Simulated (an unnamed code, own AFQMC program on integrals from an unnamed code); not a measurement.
# AlGeH2 (doublet): AFQMC on the coupled-cluster ladder at distance Ge1–Al2 = 5.609 Å, cc-pVDZ, part 3 of 3

unnamed code, Gaussian basis, and an in-house AFQMC program on its integrals; all values are calculated; cc-pVDZ, frozen cores. Earlier steps stand in the parts before.

## (10) Phaseless AFQMC, CISD trial on UHF

It reads the integrals that the CCSD(T) run on this determinant wrote.

Started as:

```sh
$ afqmc ham --method phaseless --trial cisd --walkers 60 --populations 1 --least-time 40 --time-step 0.005 --steps-per-block 50 --equilibration-blocks 40 --max-blocks 300 --target-error 0.00072 --factor-cut 1e-05 --start spin_pure --seed 5669 --release-times 0.24,0.51,0.99,1.62,2.4 --release-step 0.03 --release-every 4 --taylor-order 6
```

Output:

```text
orbitals 36  electrons 5 4  factors 235 of 595
reference energy -2318.31780214 Eh
CCSD correlation -0.13154874 Eh in 16 cycles, weight of the determinant in the CISD state 0.8986
energy of the start -2318.449293 Eh
 block  time / (1/Eh)  mean weight  energy / Eh
     1     0.250  1.0003  -2318.447765
     2     0.500  0.9993  -2318.447666
     3     0.750  0.9998  -2318.447977
     4     1.000  0.9994  -2318.449027
     5     1.250  0.9999  -2318.449046
     6     1.500  0.9997  -2318.449719
     7     1.750  0.9989  -2318.450468
     8     2.000  0.9988  -2318.451755
     9     2.250  0.9985  -2318.451249
    10     2.500  1.0015  -2318.450879
    11     2.750  1.0013  -2318.451598
    16     4.000  1.0019  -2318.451431
    21     5.250  1.0004  -2318.450000
    26     6.500  1.0014  -2318.450158
    31     7.750  0.9989  -2318.451096
    36     9.000  1.0003  -2318.450696
    41    10.250  0.9999  -2318.450832
    46    11.500  0.9992  -2318.452891
    51    12.750  1.0009  -2318.452231
    56    14.000  1.0016  -2318.450497
    61    15.250  1.0003  -2318.451398
    66    16.500  1.0000  -2318.450384
    71    17.750  0.9985  -2318.450816
    76    19.000  0.9860  -2318.451058
    81    20.250  0.9999  -2318.452607
    86    21.500  1.0032  -2318.453463
    91    22.750  0.9988  -2318.449524
    96    24.000  0.9996  -2318.451270
   101    25.250  1.0004  -2318.449778
   106    26.500  0.9988  -2318.452259
   111    27.750  1.0004  -2318.452296
   116    29.000  0.9999  -2318.451074
   121    30.250  1.0007  -2318.452113
   126    31.500  0.9996  -2318.449194
   131    32.750  0.9983  -2318.451732
   136    34.000  0.9984  -2318.450760
   141    35.250  0.9962  -2318.444168
   146    36.500  0.9996  -2318.452374
   151    37.750  0.9968  -2318.456279
   156    39.000  1.0002  -2318.452132
   161    40.250  1.0015  -2318.451336
   166    41.500  1.0001  -2318.452033
   171    42.750  1.0001  -2318.449838
   176    44.000  1.0010  -2318.451882
   181    45.250  0.9999  -2318.448951
   186    46.500  1.0021  -2318.450293
   191    47.750  1.0019  -2318.450798
   196    49.000  0.9997  -2318.452231
blocks merged  error / Eh  count
     1  0.000117  160
     2  0.000135  80
     4  0.000162  40
     8  0.000152  20
    16  0.000129  10
released: time / (1/Eh)  energy / Eh  error  mean overlap
  0.24  -2318.451596  0.000175  0.9836
  0.51  -2318.451658  0.000159  0.9789
  0.99  -2318.451677  0.000201  0.9789
  1.62  -2318.451580  0.000195  0.9934
  2.40  -2318.451809  0.000220  0.9862
energy -2318.451389 +/- 0.000162 Eh
```

Energy -63088.2762 ± 0.0044 eV. Caveats: constraint bias not in the error.

## (11) CCSD(T) on ROHF

File in.yaml:

```yaml
crystal:
  periodic: [false, false, false]
  atoms:
    - {symbol: Ge, position_ang: [0.000000, 0.000000, 4.613289]}
    - {symbol: Al, position_ang: [0.000000, 0.000000, -0.995711]}
    - {symbol: H, position_ang: [0.000000, -1.374627, -1.808789]}
    - {symbol: H, position_ang: [0.000000, 1.374627, -1.808789]}
basis:
  gaussian: {orbitals: cc-pVDZ}
magnetization: {spin_polarized: false, initial_magnetization: 1}
correlation: {method: ccsd_t, electrons: outside_noble_gas, hamiltonian_folder: ham}
```

Started as:

```sh
$ dft run in.yaml --threads 1 --pin off --events-out ev --progress --plain --max-ram 1382MiB
```

Output, cut to the lines that bear on the results:

```text
Functional definition: HF
  name "HF"
  cite "Fock, Z. Phys. 61, 126 (1930) doi:10.1007/BF01340294"
  parent pbe
[...]
595 factors; integrals over basis functions are off by at most 1.1e-3 eV
[...]
mean field -63082.93800397 eV, -2318.2552124949 hartree, gradient 2.9e-7 eV, S^2 0.750000; 21 other end points of the search recorded, 0 dependent functions left out
[...]
determinant -63082.93800397 eV, -2318.2552124949 hartree, with singles and doubles -63087.09584274 eV, -2318.4080102513 hartree
[...]
reference -63081.79758979 eV, -2318.2133030467 hartree; 5, 4 occupied and 31, 32 virtual orbitals, 595 factors
second order -4.13100092 eV of doubles, -0.06238932 eV of singles
cycle   1  -6.38737401 eV  change    1.3e-5 eV  update   8.5e-5
[...]
cycle   5  -6.38738317 eV  change    1.1e-6 eV  update   8.3e-7
perturbative correction -0.13912027 eV, -0.0051125757 hartree
WARN: these amplitudes may be one of several solutions (largest doubles amplitude 0.09, level shift 4.56 eV)
Total energy: -63088.32409323 eV, -2318.4531476242 hartree
```

It took 26 s on 1 thread of Arm Neoverse V2, shared host.

From the report: correlation -6.5265 eV; T1 0.305; largest double amplitude 0.09. The report flags that the cluster equations may have other roots.

This run also writes the integrals to the folder ham.

## (12) CCSDT(Q) on ROHF

Changes to in.yaml since step 11:

```diff
@@ -10,2 +10,2 @@
 magnetization: {spin_polarized: false, initial_magnetization: 1}
-correlation: {method: ccsd_t, electrons: outside_noble_gas, hamiltonian_folder: ham}
+correlation: {method: ccsdt_q, electrons: outside_noble_gas}
```

The command is unchanged.

Output, cut to the lines that bear on the results:

```text
Functional definition: HF
  name "HF"
  cite "Fock, Z. Phys. 61, 126 (1930) doi:10.1007/BF01340294"
  parent pbe
[...]
1008 factors; integrals over basis functions are off by at most 1.7e-7 eV
[...]
mean field -63082.93805854 eV, -2318.2552145001 hartree, gradient 1.3e-6 eV, S^2 0.750000; 20 other end points of the search recorded, 0 dependent functions left out
[...]
second order -4.13112423 eV of doubles, -0.06238882 eV of singles
cycle   1  -6.38746251 eV  change    7.5e-6 eV  update   3.3e-2
[...]
cycle  44  -6.47089294 eV  change    4.3e-7 eV  update   3.4e-7
perturbative correction -0.01286879 eV, -0.0004729193 hartree
WARN: the results are in doubt because among natural orbitals the method converges to other amplitudes
Total energy: -63088.28133336 eV, -2318.4515762281 hartree
In doubt: among natural orbitals the method converges to other amplitudes
```

It took 55 s on 1 thread of Arm Neoverse V2, shared host; peak memory 0.31 GiB.

From the report: correlation -6.4838 eV; T1 0.234; largest double amplitude 0.37. Mind the lines of doubt at the end of the log.

## (13) Phaseless AFQMC, CISD trial on ROHF

It reads the integrals that the CCSD(T) run on this determinant wrote.

Started as:

```sh
$ afqmc ham --method phaseless --trial cisd --walkers 60 --populations 1 --least-time 40 --time-step 0.005 --steps-per-block 50 --equilibration-blocks 40 --max-blocks 300 --target-error 0.00072 --factor-cut 1e-05 --start spin_pure --seed 5669 --release-times 0.24,0.51,0.99,1.62,2.4 --release-step 0.03 --release-every 4 --taylor-order 6
```

Output:

```text
orbitals 36  electrons 5 4  factors 235 of 595
reference energy -2318.21330305 Eh
CCSD correlation -0.21382205 Eh in 131 cycles, weight of the determinant in the CISD state 0.4989
energy of the start -2318.427117 Eh
 block  time / (1/Eh)  mean weight  energy / Eh
     1     0.250  0.9999  -2318.423294
     2     0.500  0.9988  -2318.422646
     3     0.750  0.9997  -2318.423449
     4     1.000  0.9992  -2318.426441
     5     1.250  0.9999  -2318.425472
     6     1.500  0.9998  -2318.428413
     7     1.750  0.9989  -2318.429707
     8     2.000  0.9985  -2318.432465
     9     2.250  0.9982  -2318.431017
    10     2.500  1.0014  -2318.432024
    17     4.250  1.0011  -2318.439605
    25     6.250  0.9995  -2318.435406
    33     8.250  1.0020  -2318.436822
    41    10.250  0.9999  -2318.432094
    49    12.250  0.9997  -2318.440096
    57    14.250  0.9857  -2318.443808
    65    16.250  0.9989  -2318.449366
    73    18.250  1.0002  -2318.426365
    81    20.250  0.9994  -2318.435007
    89    22.250  1.0001  -2318.435653
    97    24.250  1.0008  -2318.433245
   105    26.250  1.0014  -2318.447264
   113    28.250  1.0016  -2318.438115
   121    30.250  1.0008  -2318.457662
   129    32.250  1.0015  -2318.446015
   137    34.250  0.9999  -2318.458245
   145    36.250  1.0006  -2318.445936
   153    38.250  0.9996  -2318.439110
   161    40.250  1.0017  -2318.431530
   169    42.250  1.0008  -2318.431702
   177    44.250  0.9997  -2318.439223
   185    46.250  1.0007  -2318.450594
   193    48.250  1.0025  -2318.434112
   201    50.250  0.9993  -2318.454184
   209    52.250  0.9997  -2318.453051
   217    54.250  1.0005  -2318.451281
   225    56.250  0.9984  -2318.440337
   233    58.250  0.9980  -2318.443193
   241    60.250  1.0005  -2318.439324
   249    62.250  0.9989  -2318.437383
   257    64.250  1.0007  -2318.446882
   265    66.250  1.0024  -2318.448247
   273    68.250  0.9989  -2318.453761
   281    70.250  0.9996  -2318.441318
   289    72.250  1.0010  -2318.440300
   297    74.250  1.0015  -2318.444088
   305    76.250  1.0006  -2318.452059
   313    78.250  0.9998  -2318.434465
   321    80.250  1.0000  -2318.437633
   329    82.250  1.0017  -2318.445379
   337    84.250  1.0004  -2318.435102
blocks merged  error / Eh  count
     1  0.000485  300
     2  0.000594  150
     4  0.000704  75
     8  0.000817  37
    16  0.000962  18
    32  0.001230  9
released: time / (1/Eh)  energy / Eh  error  mean overlap
  0.24  -2318.443539  0.001009  0.9911
  0.51  -2318.445550  0.001285  0.9877
  0.99  -2318.444775  0.001105  0.9761
  1.62  -2318.443912  0.001113  0.9698
  2.40  -2318.445549  0.001295  0.9609
energy -2318.443013 +/- 0.000962 Eh
```

Energy -63088.0483 ± 0.0262 eV. Caveats: constraint bias not in the error; amplitudes from another CCSD root; other roots. The error still grows with block length (0.0222 to 0.0335 eV), so the bar may be too small.

## (14) AFQMC on the ladder

On the UHF determinant, counted from CCSDT(Q) (a yardstick, not exact):

```csv
level,energy (eV),from CCSDT(Q) (kcal/mol),statistical error (kcal/mol)
HF,-63084.6412,+84.17,
MP2,-63087.2553,+23.88,
CCSD,-63088.2208,+1.62,
CCSD(T),-63088.2699,+0.48,
CCSDT(Q),-63088.2909,0.00,
"Phaseless AFQMC, CISD trial, step 0.005, 60 walkers",-63088.2762,+0.34,0.10
```

On the ROHF determinant, counted from CCSDT(Q) (a yardstick, not exact):

```csv
level,energy (eV),from CCSDT(Q) (kcal/mol),statistical error (kcal/mol)
HF,-63081.7976,+149.52,
MP2,-63085.9910,+52.82,
CCSD,-63088.1850,+2.22,
CCSD(T),-63088.3241,-0.99,
CCSDT(Q),-63088.2813,0.00,
"Phaseless AFQMC, CISD trial, step 0.005, 60 walkers",-63088.0483,+5.37,0.60
```

The functionals' totals stand on their own zeros and serve differences with other points: PBE -63129.957 eV; r2SCAN -63141.268 eV; PBE0 -63132.183 eV; B3LYP -63144.517 eV; wB97M-V -63138.701 eV; B2PLYP -63127.901 eV.

## (15) Results

The summary covers parts 1 to 3.

| quantity | value |
| --- | --- |
| CCSD(T) on UHF from CCSDT(Q) | +0.48 kcal/mol |
| Phaseless AFQMC, CISD trial on UHF from CCSDT(Q) | +0.34 ± 0.10 kcal/mol |
| CCSD(T) on ROHF from CCSDT(Q) | -0.99 kcal/mol |
| Phaseless AFQMC, CISD trial on ROHF from CCSDT(Q) | +5.37 ± 0.60 kcal/mol |

**Reading.** On UHF the phaseless walk with the CISD trial lies +0.34 kcal/mol from CCSDT(Q), 3 times its error bar. On ROHF the phaseless walk with the CISD trial lies +5.37 kcal/mol from CCSDT(Q), 9 times its error bar. Error bars are statistical and leave out the constraint, the time step and what remains of the start.
